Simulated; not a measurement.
**BeBH (triplet): correlated methods under varied settings at distance B1–Be2 = 4.943 Å**

What do other methods and options give for BeBH (triplet) at this geometry, and how long do they take?

Method: the settings change from run to run; program: unnamed code, Gaussian basis.

23 further runs of the same task are left out: 10 for a known fault of the program, 11 that didn't finish, 2 set aside as unsound or not needed.

### Step 1. The system

The geometry derives from a PBE0/def2-TZVP stationary point (not a proven minimum). One bond is set to the value named and the two fragments are kept rigid.

3 atoms, charge 0, spin multiplicity 3.

Atoms are counted from 1 here; the program's logs count them from 0.

Bond lengths: B1–H3 1.189 Å.

Geometry (Å):

```xyz
3
charge 0, multiplicity 3
B     0.0000    0.0000    1.2512
Be    0.0000    0.0000   -3.6918
H     0.0000    0.0000    2.4406
```

### Step 2. NEVPT4(SD)(2,4)/6-31G

in.yaml reads:

```yaml
crystal:
  periodic: [false, false, false]
  atoms:
    - {symbol: B, position_ang: [0.000000, 0.000000, 1.251202]}
    - {symbol: Be, position_ang: [0.000000, 0.000000, -3.691798]}
    - {symbol: H, position_ang: [0.000000, 0.000000, 2.440597]}
basis:
  gaussian: {orbitals: 6-31G}
magnetization: {spin_polarized: false, initial_magnetization: 2}
correlation: {method: fic_nevpt4_sd, electrons: outside_noble_gas, active_space: {window: {electrons: 2, orbitals: 4}}}
```

The run is started by

```bash
> dft run in.yaml --threads 1 --pin off --events-out ev --progress --plain --max-ram 2393MiB
```

What it wrote:

```text
Functional definition: HF
  name "HF"
  cite "Fock, Z. Phys. 61, 126 (1930) doi:10.1007/BF01340294"
  parent pbe
  exchange = exact_x
  correlation = 0
283 factors; integrals over basis functions are off by at most 2.7e-4 eV
mean field evaluation 1: about -1078.3184 eV, gradient 7.5e0 eV
mean field evaluation 2: about -1078.3181 eV, gradient 7.5e0 eV
mean field evaluation 4: about -1079.3811 eV, gradient 1.3e0 eV
mean field evaluation 8: about -1079.4170 eV, gradient 4.4e-4 eV
mean field evaluation 16: about -1079.4170 eV, gradient 5.1e-6 eV
mean field -1079.41699266 eV, -39.6678428252 hartree, gradient 3.6e-6 eV, S^2 2.000000; 2 other end points of the search recorded, 0 dependent functions left out
reference -1079.41699266 eV, -39.6678428252 hartree; 6, 4 occupied and 14, 16 virtual orbitals, 283 factors
state -1079.47714527 eV, -39.6700533928 hartree
state -1079.47714527 eV, -39.6700533928 hartree; corrected -1081.42389087 eV, -39.7415949742 hartree
Total energy: -1081.42389087 eV, -39.7415949742 hartree
```

It took 0.45 s on 1 thread of Arm Neoverse V1, shared host.

From the report: 8 determinants; active occupations 1.00, 1.00, 0.00, 0.00.

### Step 3. CCSD on ROHF/6-31++G**

in.yaml reads:

```yaml
crystal:
  periodic: [false, false, false]
  atoms:
    - {symbol: B, position_ang: [0.000000, 0.000000, 1.251202]}
    - {symbol: Be, position_ang: [0.000000, 0.000000, -3.691798]}
    - {symbol: H, position_ang: [0.000000, 0.000000, 2.440597]}
basis:
  gaussian: {orbitals: "6-31++G**"}
magnetization: {spin_polarized: false, initial_magnetization: 2}
correlation: {method: ccsd, electrons: outside_noble_gas}
scf: {lower_state_search: off}
output: {forces: true}
```

Launched as before.

What it wrote, shortened:

```text
Functional definition: HF
  name "HF"
  cite "Fock, Z. Phys. 61, 126 (1930) doi:10.1007/BF01340294"
  parent pbe
[...]
380 factors; integrals over basis functions are off by at most 1.5e-3 eV
[...]
mean field -1079.73449750 eV, -39.6795109130 hartree, gradient 9.0e-6 eV, S^2 2.000000; 0 other end points of the search recorded, 0 dependent functions left out
2 core orbitals not correlated: weight in the atoms' cores, before any rotation towards them, 1.000 or more for the frozen orbitals, at most 0.000 for the correlated occupied ones
reference -1079.73449750 eV, -39.6795109130 hartree; 4, 2 occupied and 38, 40 virtual orbitals, 380 factors
second order -1.81474817 eV of doubles, -0.01882350 eV of singles
cycle   1  -2.32432612 eV  change   -4.9e-1 eV  update   8.6e-2
[...]
cycle  14  -2.70767993 eV  change   -5.8e-7 eV  update   1.5e-6
[...]
Total energy: -1082.44217743 eV, -39.7790163150 hartree
Atom 0 at     0.000000     0.000000     1.251202 Å, force    -0.000000     0.000000     0.045697 eV/Å
Atom 1 at     0.000000     0.000000    -3.691798 Å, force    -0.000000    -0.000000     0.001810 eV/Å
Atom 2 at     0.000000     0.000000     2.440597 Å, force     0.000000    -0.000000    -0.047508 eV/Å
Dipole moment:    -0.000000    -0.000000     0.044900 e Å
Checks for a lower state left out: starts, cluster_reference, orbital_swaps, neighbouring_geometries, increment
```

It took 1.4 s on 1 thread of Arm Neoverse V1, shared host.

From the report: correlation -2.7077 eV; T1 0.020; largest double amplitude 0.10.

### Step 4. HF/cc-pVDZ

in.yaml reads:

```yaml
crystal:
  periodic: [false, false, false]
  atoms:
    - {symbol: B, position_ang: [0.000000, 0.000000, 1.251202]}
    - {symbol: Be, position_ang: [0.000000, 0.000000, -3.691798]}
    - {symbol: H, position_ang: [0.000000, 0.000000, 2.440597]}
basis:
  gaussian: {orbitals: cc-pVDZ}
magnetization: {spin_polarized: true, initial_magnetization: 2}
hamiltonian: {xc: hf}
scf: {lower_state_search: light}
output: {forces: true, orbitals: {seedname: orbitals}}
```

Launched as before.

What it wrote, shortened:

```text
Functional definition: HF
  name "HF"
  cite "Fock, Z. Phys. 61, 126 (1930) doi:10.1007/BF01340294"
  parent pbe
[...]
307 factors; integrals over basis functions are off by at most 7.2e-4 eV
[...]
mean field -1079.86696455 eV, -39.6843789872 hartree, gradient 4.0e-6 eV, S^2 2.126116; 10 other end points of the search recorded, 0 dependent functions left out
[...]
reference -1079.86696455 eV, -39.6843789872 hartree; 6, 4 occupied and 27, 29 virtual orbitals, 307 factors
Total energy: -1079.86696455 eV, -39.6843789872 hartree
Atom 0 at     0.000000     0.000000     1.251202 Å, force    -0.000000    -0.000000    -0.033219 eV/Å
Atom 1 at     0.000000     0.000000    -3.691798 Å, force    -0.000000    -0.000000     0.001358 eV/Å
Atom 2 at     0.000000     0.000000     2.440597 Å, force     0.000000     0.000000     0.031861 eV/Å
Dipole moment:    -0.000000    -0.000000     0.028281 e Å
```

It took 0.57 s on 1 thread of Arm Neoverse V1, shared host.

From the report: ⟨S²⟩ of the determinant 2.126 (pure triplet: 2.00).

### Step 5. BCCD(T) on UHF/6-31G*

in.yaml reads:

```yaml
crystal:
  periodic: [false, false, false]
  atoms:
    - {symbol: B, position_ang: [0.000000, 0.000000, 1.251202]}
    - {symbol: Be, position_ang: [0.000000, 0.000000, -3.691798]}
    - {symbol: H, position_ang: [0.000000, 0.000000, 2.440597]}
basis:
  gaussian: {orbitals: "6-31G*"}
magnetization: {spin_polarized: true, initial_magnetization: 2}
correlation: {method: bccd_t, electrons: outside_noble_gas}
accuracy: high
scf: {omitted_lower_state_checks: [cluster_reference]}
```

Launched as before.

What it wrote, shortened:

```text
Functional definition: HF
  name "HF"
  cite "Fock, Z. Phys. 61, 126 (1930) doi:10.1007/BF01340294"
  parent pbe
[...]
533 factors; integrals over basis functions are off by at most 2.7e-9 eV
[...]
mean field -1079.60312840 eV, -39.6746831876 hartree, gradient 1.8e-8 eV, S^2 2.174036; 17 other end points of the search recorded, 0 dependent functions left out
2 core orbitals not correlated: weight in the atoms' cores, before any rotation towards them, 1.000 or more for the frozen orbitals, at most 0.000 for the correlated occupied ones
reference -1079.60312840 eV, -39.6746831876 hartree; 4, 2 occupied and 26, 28 virtual orbitals, 533 factors
second order -1.51660332 eV of doubles, -0.00000000 eV of singles
cycle   1  -1.98499088 eV  change   -4.7e-1 eV  update   8.8e-2
[...]
cycle  31  -2.51448882 eV  change  -1.9e-10 eV  update  6.6e-10
perturbative correction -0.02036518 eV, -0.0007484066 hartree
Total energy: -1082.13798241 eV, -39.7678373540 hartree
Checks for a lower state left out: cluster_reference
```

Run time: 1.7 s. Hardware: 1 thread of Arm Neoverse V1, shared host.

From the report: ⟨S²⟩ of the determinant 2.174 (pure triplet: 2.00); correlation -2.5349 eV; largest double amplitude 0.17.

### Step 6. The runs in one table

Where basis and cores are those of an earlier FCI/cc-pVDZ run (-1082.5890 eV), and the state is the same kind, the miss against it is given.

| level | correlated | functions | energy (eV) | from FCI (meV) | time |
| --- | --- | --- | --- | --- | --- |
| NEVPT4(SD)(2,4)/6-31G | outside noble gas | 20 | -1081.4239 |  | 0.45 s |
| CCSD on ROHF/6-31++G** | outside noble gas | 44 | -1082.4422 |  | 1.4 s |
| HF/cc-pVDZ |  | 33 | -1079.8670 | 2722.0 | 0.57 s |
| BCCD(T) on UHF/6-31G* | outside noble gas | 32 | -1082.1380 |  | 1.7 s |

### Step 7. Summary of results

| quantity | value |
| --- | --- |
| runs | 4 |
| quickest | NEVPT4(SD)(2,4)/6-31G, 0.45 s |
| slowest | BCCD(T) on UHF/6-31G*, 1.7 s |

**Reading.** Total energies in different bases, with other cores or another treatment of relativity can't be set against each other. BCCD(T) on UHF/6-31G* took 4 times as long as NEVPT4(SD)(2,4)/6-31G; the jobs differ in more than the method. Hartree-Fock, CASSCF and CASCI lack dynamic correlation by design.
